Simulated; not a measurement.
# LaIr2Si2 (I4/mmm): from the first guess to the electronic structure, part 2 of 3

Aim: bring LaIr2Si2 (I4/mmm) to zero pressure, then compute its bands, density of states and charges.

DFT r²SCAN, scalar-relativistic, plane waves, PAW (the target; the first runs use scalar-relativistic PBE). The steps go on from the part before.

## Step 3: First run at r²SCAN

Input file input.yaml:

```yaml
crystal:
  lattice:
    - [-2.0688716941, 2.0688716941, 5.196773112]
    - [2.0688716941, -2.0688716941, 5.196773112]
    - [2.0688716941, 2.0688716941, -5.196773112]
  atoms:
    - { symbol: La, position: [0.0, 0.0, 0.0] }
    - { symbol: Si, position: [0.3721984613, 0.3721984613, 0.0] }
    - { symbol: Si, position: [0.6278015387, 0.6278015387, 0.0] }
    - { symbol: Ir, position: [0.75, 0.25, 0.5] }
    - { symbol: Ir, position: [0.25, 0.75, 0.5] }
basis:
  ecutwfc: 500
  ecutrho_ratio: 4
kpoints:
  mp_grid: { grid: [14, 14, 14] }
hamiltonian:
  xc: r2scan
scf:
  occupations: { method: gaussian, width: 0.05 }
output:
  forces: true
  stress: true
  eigenvalues: true
relax:
  f_tol: 0.02
  max_steps: 40
  cell: { stress_tol: 0.2, fix: [volume] }
```

Launch:

```
$ dft run input.yaml --threads 2 --pin off --max-ram 5120MiB --backend cpu --events-out ev --progress --plain --runs-dir out
```

Log:

```text
Warning: RAYON_NUM_THREADS=2 ignored (pool sized by the plan → 2); use --threads N
basis.fft_grid_basis auto: the FFT boxes are laid along the combinations [[1, 0, 1], [0, 1, 1], [0, 0, 1]] of the cell's own vectors, 4.138, 4.138 and 5.964 Å long. The dense box has 32×32×45 points. Along the cell's own vectors, as sized, it would have 45×45×45, 1.98 times as many. Of the 16 symmetry operations that the crystal satisfies within crystal.symmetry.tolerance (time reversal apart; of a slab, those that keep its plane) the dense box along the cell's own vectors carries 16, and the one as laid loses 12 of those. basis.fft_grid_basis: typed keeps the cell's own vectors: state it where this run's energies or levels are differenced outside the engine with another run's, or held beside a run that keeps those vectors.
Engine: dft, aarch64-unknown-linux-gnu
Pseudopotentials: kind: paw
Pseudopotential: La, paw, valence charge 11, recommended cutoff 500 eV (meta_gga), La.paw
Pseudopotential: Si, paw, valence charge 4, recommended cutoff 500 eV (meta_gga), Si.paw
Pseudopotential: Ir, paw, valence charge 17, recommended cutoff 500 eV (meta_gga), Ir.paw
Functional definition: r2SCAN
  parameter k0 = 0.174
  parameter k1 = 0.065
  parameter a1 = 4.9479
  exchange = r2scan_x(k0 = k0, k1 = k1, a1 = a1)
  correlation = r2scan_c
Crystal: 5 atoms, lattice volume = 88.974 Å³
Basis set: ecut = 500 eV, 2267 PW (Γ), FFT grids on a1+a3, a2+a3, a3, exchange–correlation on 128×128×180 points (64 copies of the dense FFT grid, shifted against one another)
Bands: 32, of which v1, the nominal top of the filled ones, is band 27 counted from 1 (26 counted from 0)
Symmetry: 16 space group operations
Space group: I4/mmm (ITA 139), of the structure as read, at distance tolerance 4.5e-5 Å
k-points: 244 of 2744
Non-local potential: La, projectors of the file, l = 0: 3, l = 1: 2, l = 2: 2, l = 3: 3
Non-local potential: Si, projectors of the file, l = 0: 2, l = 1: 2, l = 2: 2
Non-local potential: Ir, projectors of the file, l = 0: 3, l = 1: 2, l = 2: 2, l = 3: 1
PAW form: soft (Blöchl's): semilocal exchange-correlation on the pseudo side does not see the compensation charge
PAW frozen core: La, regenerated for the run's functional (the file was generated under x = pbe(κ = 0.804, μ = 0.2195149727645171), c = pbe(β = 0.06672455060314922))
PAW frozen core: Si, regenerated for the run's functional (the file was generated under x = pbe(κ = 0.804, μ = 0.2195149727645171), c = pbe(β = 0.06672455060314922))
PAW frozen core: Ir, regenerated for the run's functional (the file was generated under x = pbe(κ = 0.804, μ = 0.2195149727645171), c = pbe(β = 0.06672455060314922))
PAW one-centre angular grid: La, 974 points (default); XC on 160 Gauss nodes
PAW one-centre angular grid: Si, 302 points (default); XC on 160 Gauss nodes
PAW one-centre angular grid: Ir, 590 points (default); XC on 160 Gauss nodes
Initial density: superposition of atomic densities (neutral atoms: chi_scale 0, normalization atom), corrected by the library's trained network
Initial wavefunctions: pseudopotential atomic-orbital guess
Functional: x = r2scan, c = r2scan; τ floored in thin density (d = 2e-4 eV/Å³)
SCF iter   1: F=—  HF=-31445.813752 eV  |F-HF|=—  |Δ(HF+E_count)|=         —  Δρ=1.44e-2  dr2=3.95e-1  dr2_τ=1.57e-1  ethr=1.77e-3  ⟨swp⟩=6.3  Hψ=32265  notcnv=0
preconditioner: auto → Kerker (q_TF=auto, 2.503 Å⁻¹)  [metal: Δε(μ)=0.017 eV  Ē_g=8.645 eV  σ=0.050 eV  W_gap=0.18  n_scr=32 (ndim 8)  ℏωp=23.3 eV  f_vac=0.000  D(μ)=1.32/eV (n_scr^D=10)]
SCF iter   2: F=—  HF=-31445.868430 eV  |F-HF|=—  |Δ(HF+E_count)|=   5.47e-2  Δρ=5.21e-3  dr2=4.53e-2  dr2_τ=1.17e-2  ethr=7.46e-4  ⟨swp⟩=3.3  Hψ=14033  notcnv=0  defer=287
SCF iter   3: F=—  HF=-31445.866349 eV  |F-HF|=—  |Δ(HF+E_count)|=   2.08e-3  Δρ=2.45e-3  dr2=1.00e-2  dr2_τ=3.02e-4  ethr=8.56e-5  ⟨swp⟩=3.4  Hψ=10285  notcnv=0  defer=290
SCF iter   4: F=—  HF=-31445.865246 eV  |F-HF|=—  |Δ(HF+E_count)|=   1.10e-3  Δρ=5.47e-4  dr2=3.56e-4  dr2_τ=1.00e-5  ethr=1.89e-5  ⟨swp⟩=3.0  Hψ=13359  notcnv=0  defer=289
SCF iter   5: F=—  HF=-31445.865244 eV  |F-HF|=—  |Δ(HF+E_count)|=   2.36e-6  Δρ=1.21e-4  dr2=3.03e-5  dr2_τ=1.42e-6  ethr=6.72e-7  ⟨swp⟩=2.1  Hψ=13005  notcnv=0  defer=287
SCF iter   6: F=—  HF=-31445.865250 eV  |F-HF|=—  |Δ(HF+E_count)|=   6.07e-6  Δρ=3.73e-5  dr2=2.08e-6  dr2_τ=1.23e-7  ethr=5.71e-8  ⟨swp⟩=2.0  Hψ=12155  notcnv=0  defer=285
SCF iter   7: F=—  HF=-31445.865250 eV  |F-HF|=—  |Δ(HF+E_count)|=   7.54e-8  Δρ=8.57e-6  dr2=2.01e-7  dr2_τ=9.43e-9  ethr=3.92e-9  ⟨swp⟩=2.0  Hψ=11819  notcnv=0  defer=285
SCF iter   8: F=-31445.865250 eV  HF=-31445.865250 eV  |F-HF|=5.17e-9  |Δ(HF+E_count)|=   1.15e-8  Δρ=2.92e-6  dr2=1.97e-8  dr2_τ=2.61e-10  ethr=1.89e-10  ⟨swp⟩=11.3  Hψ=36043  notcnv=0
SCF 1 converged in 8 iterations: F = -31445.865250 eV  dr2 = 1.97e-8
relax step   1: F+E_penalty+E_count = -31445.86525002 eV  Δ(F+E_penalty+E_count) = +0.000e0 eV  max|allowed force component| = 3.997e-1 eV/Å  Δτ_max = 0.0000 Å  P = -2.100 GPa  Ω = 88.974 Å³  fix = [volume]  reactions: volume -2.100 GPa  (8 SCF iters, dr2 threshold 1.00e-7 eV, accepted)
Basis set: ecut = 500 eV, 2275 PW (Γ), FFT grids on a1+a3, a2+a3, a3, exchange–correlation on 128×128×180 points (64 copies of the dense FFT grid, shifted against one another)
Initial density: handed on by an earlier stage of this run
Initial wavefunctions: those handed on with the density
iter 1 solved again at ethr=2.25e-6 eV; its pass at ethr=3.10e-3 eV (dr2=1.19e-3 eV) is discarded
SCF iter   1: F=—  HF=-31445.866255 eV  |F-HF|=—  |Δ(HF+E_count)|=         —  Δρ=1.58e-3  dr2=1.23e-3  dr2_τ=5.85e-3  ethr=2.25e-6  ⟨swp⟩=2.2  Hψ=51393  notcnv=0
preconditioner: auto → Kerker (q_TF=auto, 2.503 Å⁻¹)  [metal: Δε(μ)=0.007 eV  Ē_g=8.490 eV  σ=0.050 eV  W_gap=0.08  n_scr=32 (ndim 8)  ℏωp=23.3 eV  f_vac=0.000  D(μ)=1.29/eV (n_scr^D=2)]
SCF iter   2: F=—  HF=-31445.869328 eV  |F-HF|=—  |Δ(HF+E_count)|=   3.07e-3  Δρ=7.74e-4  dr2=2.93e-4  dr2_τ=1.64e-5  ethr=2.25e-6  ⟨swp⟩=2.0  Hψ=12800  notcnv=0
SCF iter   3: F=—  HF=-31445.869339 eV  |F-HF|=—  |Δ(HF+E_count)|=   1.17e-5  Δρ=1.83e-4  dr2=2.40e-5  dr2_τ=1.06e-6  ethr=5.52e-7  ⟨swp⟩=2.8  Hψ=14346  notcnv=0
SCF iter   4: F=—  HF=-31445.869347 eV  |F-HF|=—  |Δ(HF+E_count)|=   7.25e-6  Δρ=3.97e-5  dr2=1.32e-6  dr2_τ=3.52e-8  ethr=4.53e-8  ⟨swp⟩=2.0  Hψ=11303  notcnv=0
SCF iter   5: F=-31445.869347 eV  HF=-31445.869347 eV  |F-HF|=3.28e-8  |Δ(HF+E_count)|=   4.52e-7  Δρ=9.92e-6  dr2=8.49e-8  dr2_τ=2.37e-9  ethr=9.43e-10  ⟨swp⟩=6.2  Hψ=35272  notcnv=0
SCF 2 converged in 5 iterations: F = -31445.869347 eV  dr2 = 8.49e-8
relax step   2: F+E_penalty+E_count = -31445.86934716 eV  Δ(F+E_penalty+E_count) = -4.097e-3 eV  max|allowed force component| = 1.077e-1 eV/Å  Δτ_max = 0.0252 Å  P = -1.341 GPa  Ω = 88.974 Å³  energy of the carried Pulay correction = +1.053e-17 eV  fix = [volume]  reactions: volume -1.341 GPa  (5 SCF iters, dr2 threshold 5.00e-7 eV, accepted)
iter 1 solved again at ethr=1.47e-6 eV; its pass at ethr=3.10e-3 eV (dr2=7.78e-4 eV) is discarded
SCF iter   1: F=—  HF=-31445.869652 eV  |F-HF|=—  |Δ(HF+E_count)|=         —  Δρ=1.02e-3  dr2=8.31e-4  dr2_τ=8.76e-3  ethr=1.47e-6  ⟨swp⟩=2.4  Hψ=51921  notcnv=0
preconditioner: auto → Kerker (q_TF=auto, 2.503 Å⁻¹)  [metal: Δε(μ)=0.010 eV  Ē_g=8.481 eV  σ=0.050 eV  W_gap=0.11  n_scr=32 (ndim 8)  ℏωp=23.3 eV  f_vac=0.000  D(μ)=1.38/eV (n_scr^D=10)]
SCF iter   2: F=—  HF=-31445.874997 eV  |F-HF|=—  |Δ(HF+E_count)|=   5.35e-3  Δρ=4.52e-4  dr2=1.81e-4  dr2_τ=1.17e-5  ethr=1.47e-6  ⟨swp⟩=2.0  Hψ=13786  notcnv=0
SCF iter   3: F=—  HF=-31445.874978 eV  |F-HF|=—  |Δ(HF+E_count)|=   1.93e-5  Δρ=1.52e-4  dr2=2.88e-5  dr2_τ=1.27e-6  ethr=3.42e-7  ⟨swp⟩=2.5  Hψ=11391  notcnv=0
SCF iter   4: F=—  HF=-31445.874974 eV  |F-HF|=—  |Δ(HF+E_count)|=   3.56e-6  Δρ=3.60e-5  dr2=8.79e-7  dr2_τ=5.20e-8  ethr=5.43e-8  ⟨swp⟩=2.0  Hψ=11297  notcnv=0
SCF iter   5: F=-31445.874975 eV  HF=-31445.874975 eV  |F-HF|=1.51e-8  |Δ(HF+E_count)|=   3.22e-7  Δρ=8.46e-6  dr2=6.88e-8  dr2_τ=3.30e-9  ethr=9.43e-10  ⟨swp⟩=6.4  Hψ=35801  notcnv=0
SCF 3 converged in 5 iterations: F = -31445.874975 eV  dr2 = 6.88e-8
relax step   3: F+E_penalty+E_count = -31445.87497476 eV  Δ(F+E_penalty+E_count) = -5.628e-3 eV  max|allowed force component| = 4.410e-3 eV/Å  Δτ_max = 0.0006 Å  P = -1.144 GPa  Ω = 88.974 Å³  energy of the carried Pulay correction = -5.263e-18 eV  fix = [volume]  reactions: volume -1.144 GPa  (5 SCF iters, dr2 threshold 5.00e-7 eV, accepted)
Initial wavefunctions: pseudopotential atomic-orbital guess (no wavefunctions were taken with the density)
iter 1 solved again at ethr=1.56e-7 eV; its pass at ethr=3.10e-3 eV (dr2=8.29e-5 eV) is discarded
SCF iter   1: F=—  HF=-31445.874971 eV  |F-HF|=—  |Δ(HF+E_count)|=         —  Δρ=9.21e-6  dr2=7.18e-8  dr2_τ=1.62e-8  ethr=1.56e-7  ⟨swp⟩=3.2  Hψ=54232  notcnv=0
preconditioner: auto → Kerker (q_TF=auto, 2.503 Å⁻¹)  [metal: Δε(μ)=0.008 eV  Ē_g=8.477 eV  σ=0.050 eV  W_gap=0.09  n_scr=32 (ndim 8)  ℏωp=23.3 eV  f_vac=0.000  D(μ)=1.39/eV (n_scr^D=10)]
SCF iter   2: F=—  HF=-31445.874972 eV  |F-HF|=—  |Δ(HF+E_count)|=   5.47e-7  Δρ=6.12e-6  dr2=3.35e-8  dr2_τ=1.12e-9  ethr=1.35e-10  ⟨swp⟩=2.3  Hψ=14278  notcnv=0
SCF iter   3: F=—  HF=-31445.874972 eV  |F-HF|=—  |Δ(HF+E_count)|=   1.51e-8  Δρ=1.02e-6  dr2=1.31e-9  dr2_τ=1.29e-10  ethr=6.32e-11  ⟨swp⟩=2.0  Hψ=11804  notcnv=0
SCF iter   4: F=-31445.874972 eV  HF=-31445.874972 eV  |F-HF|=0.00e0  |Δ(HF+E_count)|=  3.57e-10  Δρ=4.69e-7  dr2=2.35e-10  dr2_τ=9.54e-12  ethr=1.51e-12  ⟨swp⟩=6.3  Hψ=32205  notcnv=0
SCF 4 converged in 4 iterations: F = -31445.874972 eV  dr2 = 2.35e-10
relax step   4: F+E_penalty+E_count = -31445.87497202 eV  Δ(F+E_penalty+E_count) = +2.735e-6 eV  max|allowed force component| = 4.429e-3 eV/Å  Δτ_max = 0.0000 Å  P = -1.145 GPa  Ω = 88.974 Å³  fix = [volume]  reactions: volume -1.145 GPa  stress off target by 4.44e-2 GPa on what of the cell is left free  SCF on the basis re-selected at this cell (its energy is not comparable with the rows above)  (4 SCF iters)
basis re-selected at this cell: Δ(F+E_penalty+E_count) = +2.735e-6 eV, ΔP = -0.000 GPa vs the last step (what re-selecting the basis moved, of the pressure what is left beyond the Pulay correction that the steps carried, after the strain that the cell walked since its last selection, with what the two solves' SCF thresholds leave and, on support functions, any second-order correction that the steps lacked; it is no measure of the basis error at this ecutwfc). This SCF's stress stands 4.44e-2 GPa from its target on what of the cell is left free (relax.cell.stress_tol is 2.00e-1 GPa) and its largest allowed force component is 4.43e-3 eV/Å (relax.f_tol is 2.00e-2 eV/Å): within both
SCF converged after 4 iterations
Free energy (F): -31445.874972 eV
Harris-Foulkes:  -31445.874972 eV  (|F-HF|=0.00e0)
Internal energy: -31445.873233 eV  (E = F + TS)
E sigma→0 (E₀):  -31445.874102 eV
Entropy (-TS):   -0.001739 eV (-0.348 meV/atom)
Fermi energy:    16.109365 eV
--- Per-component energies (eV) ---
  E_band       = -433.786999
  E_kinetic    = 1527.640906
  E_local      = -4383.350150  (includes V_loc(G=0)·N_el)
  E_nonlocal   = 289.421030
  E_hartree    = 1780.084226
  E_xc         = -750.540884
  E_vxc        = -934.134691  (∫ρ·V_xc dr)
  E_paw        = -24976.329320  (= ΣΔE_a)
  E_vpaw       = -547.858079  (= ΣTr[D̂ρ^β])
  E_aug_tail   = -0.000028  (compensation charges beyond the density's cutoff)
  E_vtau       = 54.325349  (kinetic-family band-sum trace: ∫τ·v_τ [+ j·A + Jᵃ·Aᵃ] dr)
  E_ewald      = -4932.080872
  E_core_change = -0.718141  (= ΣΔE_core)
  E_smearing   = -0.001739  (= −TS)
  E_closure    = -0.000000  (closes the sum)
  Σ components = -31445.874972   (vs F -31445.874972, Δ=0.00e0)
--- Forces (eV/Å), atoms counted from 1 ---
  atom   1  La    -0.00000000     0.00000000    -0.00000000
  atom   2  Si     0.00000000    -0.00000000    -0.00442895
  atom   3  Si    -0.00000000     0.00000000     0.00442895
  atom   4  Ir     0.00000000     0.00000000     0.00000000
  atom   5  Ir     0.00000000     0.00000000     0.00000000
  max |Σ_I F_I| component: 8.67e-19 eV/Å
--- Stress (GPa, compression-positive) ---
       -1.166730       0.000000       0.000000
        0.000000      -1.166730       0.000000
       -0.000000       0.000000      -1.100102
  P = ⅓ Tr σ = -1.1445 GPa (-11.445 kbar)
--- Band table (eV; the first three rows and the last of 244) ---
  k-point 0: bands = ["-78.4144", "-78.3961", "-34.8737", "-34.8737", "-34.6779", "-34.6779", "-34.5811", "-34.5366", "-17.4000", "-0.8395", "-0.6789", "-0.6789", "4.2015", "7.0569", "9.1046", "10.5411", "10.7548", "10.7548", "12.7889", "12.9556", "12.9556", "13.3126", "13.9864", "14.6501", "14.7816", "14.7816", "15.3960", "16.5956", "17.8014", "17.8014", "18.7639", "18.8053"]
  k-point 1: bands = ["-78.4139", "-78.3965", "-34.8750", "-34.8632", "-34.6890", "-34.6769", "-34.5799", "-34.5376", "-17.3973", "-0.8344", "-0.7132", "-0.6957", "4.3324", "7.0959", "9.2120", "10.4603", "10.8109", "10.8325", "12.3355", "12.6198", "13.3758", "13.4009", "13.9768", "14.5132", "14.5656", "14.7662", "15.4172", "16.7089", "17.4329", "17.9132", "18.7918", "18.8154"]
  k-point 2: bands = ["-78.4127", "-78.3978", "-34.8785", "-34.8336", "-34.7201", "-34.6743", "-34.5767", "-34.5406", "-17.3898", "-0.8204", "-0.7982", "-0.7423", "4.6945", "7.2028", "9.4298", "10.3005", "11.0062", "11.0570", "11.8654", "11.9053", "13.3956", "13.7411", "13.8947", "14.1487", "14.1752", "14.7759", "15.4796", "16.8206", "16.8953", "18.1768", "18.8319", "18.8642"]
  k-point 243: bands = ["-78.4144", "-78.3961", "-34.8737", "-34.8737", "-34.6779", "-34.6779", "-34.5813", "-34.5365", "-17.3955", "-1.0146", "-0.6650", "-0.6650", "5.3300", "5.9438", "9.5438", "10.4652", "10.4652", "10.5645", "11.5548", "12.3486", "12.7125", "12.7125", "14.6973", "15.6634", "15.6634", "15.8604", "16.5954", "17.7293", "18.2878", "18.4419", "18.5733", "18.5733"]
--- Relaxed structure (3 steps of the walk, 3 accepted, 1 SCFs on fresh bases) ---
  F+E_penalty+E_count = -31445.87497202 eV   max|allowed force component| = 4.429e-3 eV/Å   (the final SCF, on the basis selected at the relaxed cell)
  cell:  # Å, volume = 88.9735 Å³
    - [-2.067029855893514, 2.067029855893514, 5.206038464080683]
    - [2.067029855893514, -2.067029855893514, 5.206038464080683]
    - [2.067029855893514, 2.067029855893514, -5.206038464080683]
  atoms:
    - { symbol: La, position: [6.676156293878266e-20, 6.676156293878256e-20, -9.076356456191097e-35] }
    - { symbol: Si, position: [0.36983218421118236, 0.36983218421118236, -1.709172131038455e-34] }
    - { symbol: Si, position: [0.6301678157888176, 0.6301678157888176, -1.8713085189166834e-34] }
    - { symbol: Ir, position: [0.7499999999999998, 0.25, 0.4999999999999999] }
    - { symbol: Ir, position: [0.25, 0.7499999999999998, 0.4999999999999999] }
```

It took 2.7 min on 2 threads of Arm Neoverse V2, shared host; peak memory 1.1 GiB.

How the relaxation went:

```
step  energy from step 1 (meV/atom)  largest force component (eV/Å)  pressure (GPa)  volume (Å³/atom)
   1                            0.0                           0.400           -2.10            17.795
   2                           -0.8                           0.108           -1.34            17.795
   3                           -1.9                           0.004           -1.14            17.795
   4                           -1.9                           0.004           -1.14            17.795
```

Step 1 is the start. Step 4 repeats the geometry before it on a plane-wave basis chosen anew for the final cell, which leaves the energy as it was.

Result: volume 17.795 Å³/atom, pressure -1.14 GPa, metallic.

## Step 4: Stepping to 17.659 Å³/atom, shape and atoms relaxed

Input file input.yaml:

```yaml
crystal:
  lattice:
    - [-2.0617591878, 2.0617591878, 5.1927637159]
    - [2.0617591878, -2.0617591878, 5.1927637159]
    - [2.0617591878, 2.0617591878, -5.1927637159]
  atoms:
    - { symbol: La, position: [0.0, 0.0, 0.0] }
    - { symbol: Si, position: [0.3698321842, 0.3698321842, 0.0] }
    - { symbol: Si, position: [0.6301678158, 0.6301678158, 0.0] }
    - { symbol: Ir, position: [0.75, 0.25, 0.5] }
    - { symbol: Ir, position: [0.25, 0.75, 0.5] }
basis:
  ecutwfc: 500
  ecutrho_ratio: 4
kpoints:
  mp_grid: { grid: [14, 14, 14] }
hamiltonian:
  xc: r2scan
scf:
  occupations: { method: gaussian, width: 0.05 }
output:
  forces: true
  stress: true
  eigenvalues: true
relax:
  f_tol: 0.01
  max_steps: 40
  cell: { stress_tol: 0.1, fix: [volume] }
```

Launch:

```
$ dft run input.yaml --threads 2 --pin off --max-ram 5120MiB --backend cpu --events-out ev --progress --plain --runs-dir out
```

Log (excerpt; [...] marks lines left out):

```text
Warning: RAYON_NUM_THREADS=2 ignored (pool sized by the plan → 2); use --threads N
[...]
Pseudopotentials: kind: paw
Pseudopotential: La, paw, valence charge 11, recommended cutoff 500 eV (meta_gga), La.paw
Pseudopotential: Si, paw, valence charge 4, recommended cutoff 500 eV (meta_gga), Si.paw
Pseudopotential: Ir, paw, valence charge 17, recommended cutoff 500 eV (meta_gga), Ir.paw
Functional definition: r2SCAN
[...]
Crystal: 5 atoms, lattice volume = 88.295 Å³
[...]
    - [2.063798681349563, -2.063798681349563, 5.182505568865793]
    - [2.063798681349563, 2.063798681349563, -5.182505568865793]
  atoms:
    - { symbol: La, position: [2.0879096985786744e-20, 2.0879096985786714e-20, -1.689443112933755e-35] }
    - { symbol: Si, position: [0.3703809800572097, 0.3703809800572097, -2.5279452563555465e-35] }
    - { symbol: Si, position: [0.6296190199427903, 0.6296190199427903, -4.803957181878279e-36] }
    - { symbol: Ir, position: [0.75, 0.25, 0.5] }
    - { symbol: Ir, position: [0.25, 0.75, 0.5] }
```

Wall time 2.6 min (2 threads of Arm Neoverse V2, shared host); peak memory 1.1 GiB.

How the relaxation went:

```
step  energy from step 1 (meV/atom)  largest force component (eV/Å)  pressure (GPa)  volume (Å³/atom)
   1                            0.0                           0.079            0.26            17.659
   2                           -0.1                           0.006            0.07            17.659
   3                           -0.1                           0.004           -0.02            17.659
   4                           -0.1                           0.004           -0.02            17.659
```

Step 1 is the start. Step 4 repeats the geometry before it on a plane-wave basis chosen anew for the final cell, which leaves the energy as it was.

In short: volume 17.659 Å³/atom, pressure -0.02 GPa, a metal on this mesh.

## Step 5: The volume search in one table

```
step   level      mesh       relaxed  volume (Å³/atom)  pressure (GPa)
   2     PBE     8×8×8           all            17.795            0.01
   3  r²SCAN  14×14×14  shape, atoms            17.795           -1.14
   4  r²SCAN  14×14×14  shape, atoms            17.659           -0.02
```

How the cell compares, before and after:

| cell as typed | before | after | change |
| --- | --- | --- | --- |
| a (Å) | 5.885 | 5.948 | +1.1 % |
| b (Å) | 5.885 | 5.948 | +1.1 % |
| c (Å) | 5.885 | 5.948 | +1.1 % |
| α (°) | 139.29 | 139.39 | +0.10° |
| β (°) | 139.29 | 139.39 | +0.10° |
| γ (°) | 58.93 | 58.77 | -0.16° |
| volume (Å³/atom) | 17.177 | 17.659 | +2.8 % |
| shortest distance (Å) | 2.404 | 2.412 | +0.3 % |
| space group | I4/mmm | I4/mmm | same |

[end of part 2 of 3]
